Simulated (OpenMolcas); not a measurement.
# Rh³⁺ among point charges: CASSCF and CASPT2 levels and susceptibility, part 2 of 2

How does a field of 5 point charges split the states of Rh³⁺, and what χT follows?

OpenMolcas 26.06; ANO-RCC-VDZP, DKH2, active space 6 electrons in 5 orbitals (4d), orbitals: per spin and parity. Surroundings: 5 point charges of -2 e arranged as a square pyramid (C4v), 2.04 Å from the ion, with the axial distance 1.958 Å. The steps go on from the part before.

## (7) CASPT2: IPEA 0.25, imaginary shift 0.1 (closed shells correlated: 4s 4p)

Input file a.inp:

```
>>> COPY JOB001 $Project.JobIph
&CASPT2
Multistate=5 1 2 3 4 5
NoMult
Frozen=14
IPEA=0.25
Imaginary=0.1
MaxIter=60
WThr=0.0 0.3 0.05
PrWF=0.5
NoMix
>>> COPY JOB002 $Project.JobIph
&CASPT2
Multistate=45 1 2 3 4 5 6 7 8 9 10 11 12 13 14 15 16 17 18 19 20 21 22
23 24 25 26 27 28 29 30 31 32 33 34 35 36 37 38 39 40 41 42 43 44 45
NoMult
Frozen=14
IPEA=0.25
Imaginary=0.1
MaxIter=60
WThr=0.0 0.3 0.05
PrWF=0.5
NoMix
>>> COPY JOB003 $Project.JobIph
&CASPT2
Multistate=50 1 2 3 4 5 6 7 8 9 10 11 12 13 14 15 16 17 18 19 20 21 22
23 24 25 26 27 28 29 30 31 32 33 34 35 36 37 38 39 40 41 42 43 44 45 46
47 48 49 50
NoMult
Frozen=14
IPEA=0.25
Imaginary=0.1
MaxIter=60
WThr=0.0 0.3 0.05
PrWF=0.5
NoMix
```

The log of the run:

```text
Orbital specifications:
      -----------------------

      Symmetry species                           1
                                                 a
      Frozen orbitals                           14
      Inactive orbitals                          4
      Active orbitals                            5
      Secondary orbitals                        20
      Deleted orbitals                           0
      Number of basis functions                 43
Type of calculation                        SS-CASPT2
      Fock operator                              state-specific
      IPEA shift                                 0.25
      Real shift                                 0.00
      Imaginary shift                            0.10
      The input orbitals will be transformed to quasi-canonical
Reference energy:       -4786.4710893855
      E2 (Non-variational):      -0.2900573383
      Shift correction:          -0.0002048199
      E2 (Variational):          -0.2902621582
      Total energy:           -4786.7613515437
      Residual norm:              0.0000009094
      Reference weight:           0.93749
      Contributions to the CASPT2 correlation energy
      Active & Virtual Only:         -0.0965829134
      One Inactive Excited:          -0.1317376874
      Two Inactive Excited:          -0.0617367374
Reference energy:       -4786.4635040574
      E2 (Non-variational):      -0.2827150875
      Shift correction:          -0.0001848882
      E2 (Variational):          -0.2828999757
      Total energy:           -4786.7464040331
      Residual norm:              0.0000005079
      Reference weight:           0.94173
      Contributions to the CASPT2 correlation energy
      Active & Virtual Only:         -0.0911840250
      One Inactive Excited:          -0.1302978403
      Two Inactive Excited:          -0.0612332221
::    CASPT2 Root  1     Total energy:  -4786.76135154
::    CASPT2 Root  2     Total energy:  -4786.74640403
::    CASPT2 Root  3     Total energy:  -4786.74640403
::    CASPT2 Root  4     Total energy:  -4786.71706547
::    CASPT2 Root  5     Total energy:  -4786.67633973
Orbital specifications:
      -----------------------

      Symmetry species                           1
                                                 a
      Frozen orbitals                           14
      Inactive orbitals                          4
      Active orbitals                            5
      Secondary orbitals                        20
      Deleted orbitals                           0
      Number of basis functions                 43
Type of calculation                        SS-CASPT2
      Fock operator                              state-specific
      IPEA shift                                 0.25
      Real shift                                 0.00
      Imaginary shift                            0.10
      The input orbitals will be transformed to quasi-canonical
Reference energy:       -4786.4036691002
      E2 (Non-variational):      -0.2900657600
      Shift correction:          -0.0001632833
      E2 (Variational):          -0.2902290433
      Total energy:           -4786.6938981435
      Residual norm:              0.0000006550
      Reference weight:           0.94091
      Contributions to the CASPT2 correlation energy
      Active & Virtual Only:         -0.0944041103
      One Inactive Excited:          -0.1326779844
      Two Inactive Excited:          -0.0629836653
Reference energy:       -4786.4033789714
      E2 (Non-variational):      -0.2888212554
      Shift correction:          -0.0001935108
      E2 (Variational):          -0.2890147662
      Total energy:           -4786.6923937377
      Residual norm:              0.0000006378
      Reference weight:           0.94075
      Contributions to the CASPT2 correlation energy
      Active & Virtual Only:         -0.0934860141
      One Inactive Excited:          -0.1329209647
      Two Inactive Excited:          -0.0624142767
::    CASPT2 Root  1     Total energy:  -4786.69389814
::    CASPT2 Root  2     Total energy:  -4786.69239374
::    CASPT2 Root  3     Total energy:  -4786.69239374
::    CASPT2 Root  4     Total energy:  -4786.69411996
::    CASPT2 Root  5     Total energy:  -4786.68075377
::    CASPT2 Root  6     Total energy:  -4786.68075378
::    CASPT2 Root  7     Total energy:  -4786.67205621
::    CASPT2 Root  8     Total energy:  -4786.66457441
::    CASPT2 Root  9     Total energy:  -4786.66488967
::    CASPT2 Root 10     Total energy:  -4786.66488968
::    CASPT2 Root 11     Total energy:  -4786.66207924
::    CASPT2 Root 12     Total energy:  -4786.66207924
::    CASPT2 Root 13     Total energy:  -4786.65580934
::    CASPT2 Root 14     Total energy:  -4786.66352509
::    CASPT2 Root 15     Total energy:  -4786.66485072
::    CASPT2 Root 16     Total energy:  -4786.66098301
::    CASPT2 Root 17     Total energy:  -4786.66098301
::    CASPT2 Root 18     Total energy:  -4786.65321427
::    CASPT2 Root 19     Total energy:  -4786.64584739
::    CASPT2 Root 20     Total energy:  -4786.64332047
::    CASPT2 Root 21     Total energy:  -4786.64332047
::    CASPT2 Root 22     Total energy:  -4786.62989127
::    CASPT2 Root 23     Total energy:  -4786.63262462
::    CASPT2 Root 24     Total energy:  -4786.63262463
::    CASPT2 Root 25     Total energy:  -4786.62351669
::    CASPT2 Root 26     Total energy:  -4786.61756743
::    CASPT2 Root 27     Total energy:  -4786.60700371
::    CASPT2 Root 28     Total energy:  -4786.60700371
::    CASPT2 Root 29     Total energy:  -4786.60782148
::    CASPT2 Root 30     Total energy:  -4786.60400246
Orbital specifications:
      -----------------------

      Symmetry species                           1
                                                 a
      Frozen orbitals                           14
      Inactive orbitals                          4
      Active orbitals                            5
      Secondary orbitals                        20
      Deleted orbitals                           0
      Number of basis functions                 43
Type of calculation                        SS-CASPT2
      Fock operator                              state-specific
      IPEA shift                                 0.25
      Real shift                                 0.00
      Imaginary shift                            0.10
      The input orbitals will be transformed to quasi-canonical
Reference energy:       -4786.3588804011
      E2 (Non-variational):      -0.2836090022
      Shift correction:          -0.0001447492
      E2 (Variational):          -0.2837537514
      Total energy:           -4786.6426341525
      Residual norm:              0.0000006040
      Reference weight:           0.94395
      Contributions to the CASPT2 correlation energy
      Active & Virtual Only:         -0.0905346974
      One Inactive Excited:          -0.1317181295
      Two Inactive Excited:          -0.0613561753
Reference energy:       -4786.3584222452
      E2 (Non-variational):      -0.2905930652
      Shift correction:          -0.0001722262
      E2 (Variational):          -0.2907652914
      Total energy:           -4786.6491875366
      Residual norm:              0.0000004983
      Reference weight:           0.94025
      Contributions to the CASPT2 correlation energy
      Active & Virtual Only:         -0.0932693589
      One Inactive Excited:          -0.1360075366
      Two Inactive Excited:          -0.0613161697
::    CASPT2 Root  1     Total energy:  -4786.64263415
::    CASPT2 Root  2     Total energy:  -4786.64918754
::    CASPT2 Root  3     Total energy:  -4786.64918754
::    CASPT2 Root  4     Total energy:  -4786.65392417
::    CASPT2 Root  5     Total energy:  -4786.65759828
::    CASPT2 Root  6     Total energy:  -4786.64503010
::    CASPT2 Root  7     Total energy:  -4786.63871828
::    CASPT2 Root  8     Total energy:  -4786.63871828
::    CASPT2 Root  9     Total energy:  -4786.63699046
::    CASPT2 Root 10     Total energy:  -4786.62378243
::    CASPT2 Root 11     Total energy:  -4786.62378243
::    CASPT2 Root 12     Total energy:  -4786.61733820
::    CASPT2 Root 13     Total energy:  -4786.62919657
::    CASPT2 Root 14     Total energy:  -4786.62448848
::    CASPT2 Root 15     Total energy:  -4786.62540465
::    CASPT2 Root 16     Total energy:  -4786.61601192
::    CASPT2 Root 17     Total energy:  -4786.61596358
::    CASPT2 Root 18     Total energy:  -4786.61596356
::    CASPT2 Root 19     Total energy:  -4786.60340237
::    CASPT2 Root 20     Total energy:  -4786.59022250
::    CASPT2 Root 21     Total energy:  -4786.59022250
::    CASPT2 Root 22     Total energy:  -4786.58918612
::    CASPT2 Root 23     Total energy:  -4786.58725097
::    CASPT2 Root 24     Total energy:  -4786.57852142
::    CASPT2 Root 25     Total energy:  -4786.58724839
::    CASPT2 Root 26     Total energy:  -4786.58724839
::    CASPT2 Root 27     Total energy:  -4786.57771508
::    CASPT2 Root 28     Total energy:  -4786.57960012
::    CASPT2 Root 29     Total energy:  -4786.57960011
::    CASPT2 Root 30     Total energy:  -4786.56354863
```

This run: 8.4 s of run time, 1 thread, shared host.

SS-CASPT2: lowest energy less the reference's lowest, -0.2903 hartree; reference weights 0.926 to 0.944.

States without spin-orbit coupling:

| state | degeneracy | E (cm-1) | free-ion L (%) |
| --- | --- | --- | --- |
| quintet | 1 | 0 | D (100) |
| quintet | 2 | 3281 | D (100) |
| quintet | 1 | 9720 | D (100) |
| triplet | 1 | 14756 | H (49) |
| triplet | 1 | 14804 | G (39) |
| triplet | 2 | 15134 | H (49) |
| triplet | 2 | 17689 | H (68) |
| quintet | 1 | 18658 | D (100) |
| triplet | 1 | 19598 | H (79) |
| triplet | 2 | 21171 | G (26) |
| triplet | 1 | 21179 | F (59) |
| triplet | 1 | 21240 | G (43) |
| triplet | 1 | 21470 | H (52) |
| triplet | 2 | 21788 | H (65) |
| triplet | 2 | 22028 | F (45) |
| singlet | 1 | 22771 | I (51) |
| triplet | 1 | 23164 | H (67) |
| singlet | 1 | 23578 | I (60) |
| triplet | 1 | 23733 | G (84) |
| singlet | 2 | 24617 | I (54) |
| triplet | 1 | 25350 | P (70) |
| singlet | 1 | 25530 | I (67) |
| triplet | 2 | 25905 | P (52) |
| singlet | 1 | 26055 | G (51) |

With spin-orbit coupling:

| E (cm-1) | Degeneracy | 2S+1 | g |
| --- | --- | --- | --- |
| 0 | 1 | 5 |  |
| 100 | 2 | 5 | 0.00 0.00 3.89 |
| 420 | 1 | 5 |  |
| 420 | 1 | 5 |  |
| 3090 | 2 | 5 | 0.00 0.00 9.94 |
| 3550 | 1 | 5 |  |
| 3550 | 1 | 5 |  |
| 3970 | 2 | 5 | 0.00 0.00 2.26 |
| 4240 | 1 | 5 |  |
| 4570 | 1 | 5 |  |
| 4810 | 2 | 5 | 0.00 0.00 5.80 |
| 9850 | 1 | 5 |  |
| 9890 | 1 | 5 |  |
| 10250 | 2 | 5 | 0.00 0.00 4.55 |
| 10350 | 1 | 5 |  |
| 13820 | 1 | 3 |  |
| 13890 | 2 | 3 | 0.00 0.00 0.12 |
| 14050 | 1 | 3 |  |
| 15360 | 1 | 3 |  |
| 15400 | 2 | 3 | 0.00 0.00 1.11 |
| 16110 | 1 | 3 |  |
| 16150 | 1 | 3 |  |
| 17200 | 1 | 3 |  |
| 17200 | 1 | 3 |  |

Powder χT (cm³ K/mol): 0.12 at 2 K, 0.30 at 5 K, 0.60 at 10 K, 1.21 at 20 K, 2.67 at 50 K, 3.57 at 100 K, 3.86 at 150 K, 3.99 at 200 K, 4.07 at 250 K, 4.12 at 300 K.

## (8) The methods side by side

A. CASSCF
B. SS-CASPT2, IPEA 0.25, imaginary shift 0.1 (closed shells correlated: 4s 4p)

| method | ground state | first state of that spin (cm-1) | first gap with spin-orbit (cm-1) | χT at 300 K |
| --- | --- | --- | --- | --- |
| A | quintet | quintet 1665 | 101.9 | 4.63 |
| B | quintet | quintet 3281 | 102.9 | 4.12 |

## (9) Results

This closing draws on all 2 parts.

| quantity | value |
| --- | --- |
| method | SS-CASPT2, IPEA 0.25, imaginary shift 0.1 (closed shells correlated: 4s 4p) |
| spin-free ground state | quintet, 1-fold in its orbital part |
| first state of the same spin within the active space | quintet at 3280 cm⁻¹ |
| lowest level | 1-fold |
| next level | 102.9 cm⁻¹ |
| χT at 300 K | 4.12 cm³ K/mol |
| effective moment at 300 K | 5.74 μB |

Cost by method:

| method | time of its own steps | time with the reference |
| --- | --- | --- |
| A. CASSCF | 23 s | 23 s |
| B. SS-CASPT2, IPEA 0.25, imaginary shift 0.1, +4s 4p | 8.4 s | 32 s |

Times are of one thread on a shared host.

In words: The spin-free ground state (quintet) comes to 100 % from free-ion D terms and keeps the highest spin of the shell. χT at 300 K is 4.12, against 3.01 cm³ K/mol for the spin alone, so orbital moment adds to it. An active space of the d shell alone favours high spin; real ions in strong fields can be low spin. The field of point charges can differ much from that of real complexes. With metal d orbitals alone active, the gaps between spin states are rough; where two lie within a few thousand cm-1, their order is open. Point charges carry no covalency, so the field is a model and not that of real ligands.

Timing: of two timed runs behind this, the shorter took 8.4 s of wall time and the longer 23 s, on one thread (processor not recorded). Launch command: `OMP_NUM_THREADS=1 MOLCAS_MEM=1689 MOLCAS_PROJECT=a pymolcas a.inp > a.log`.
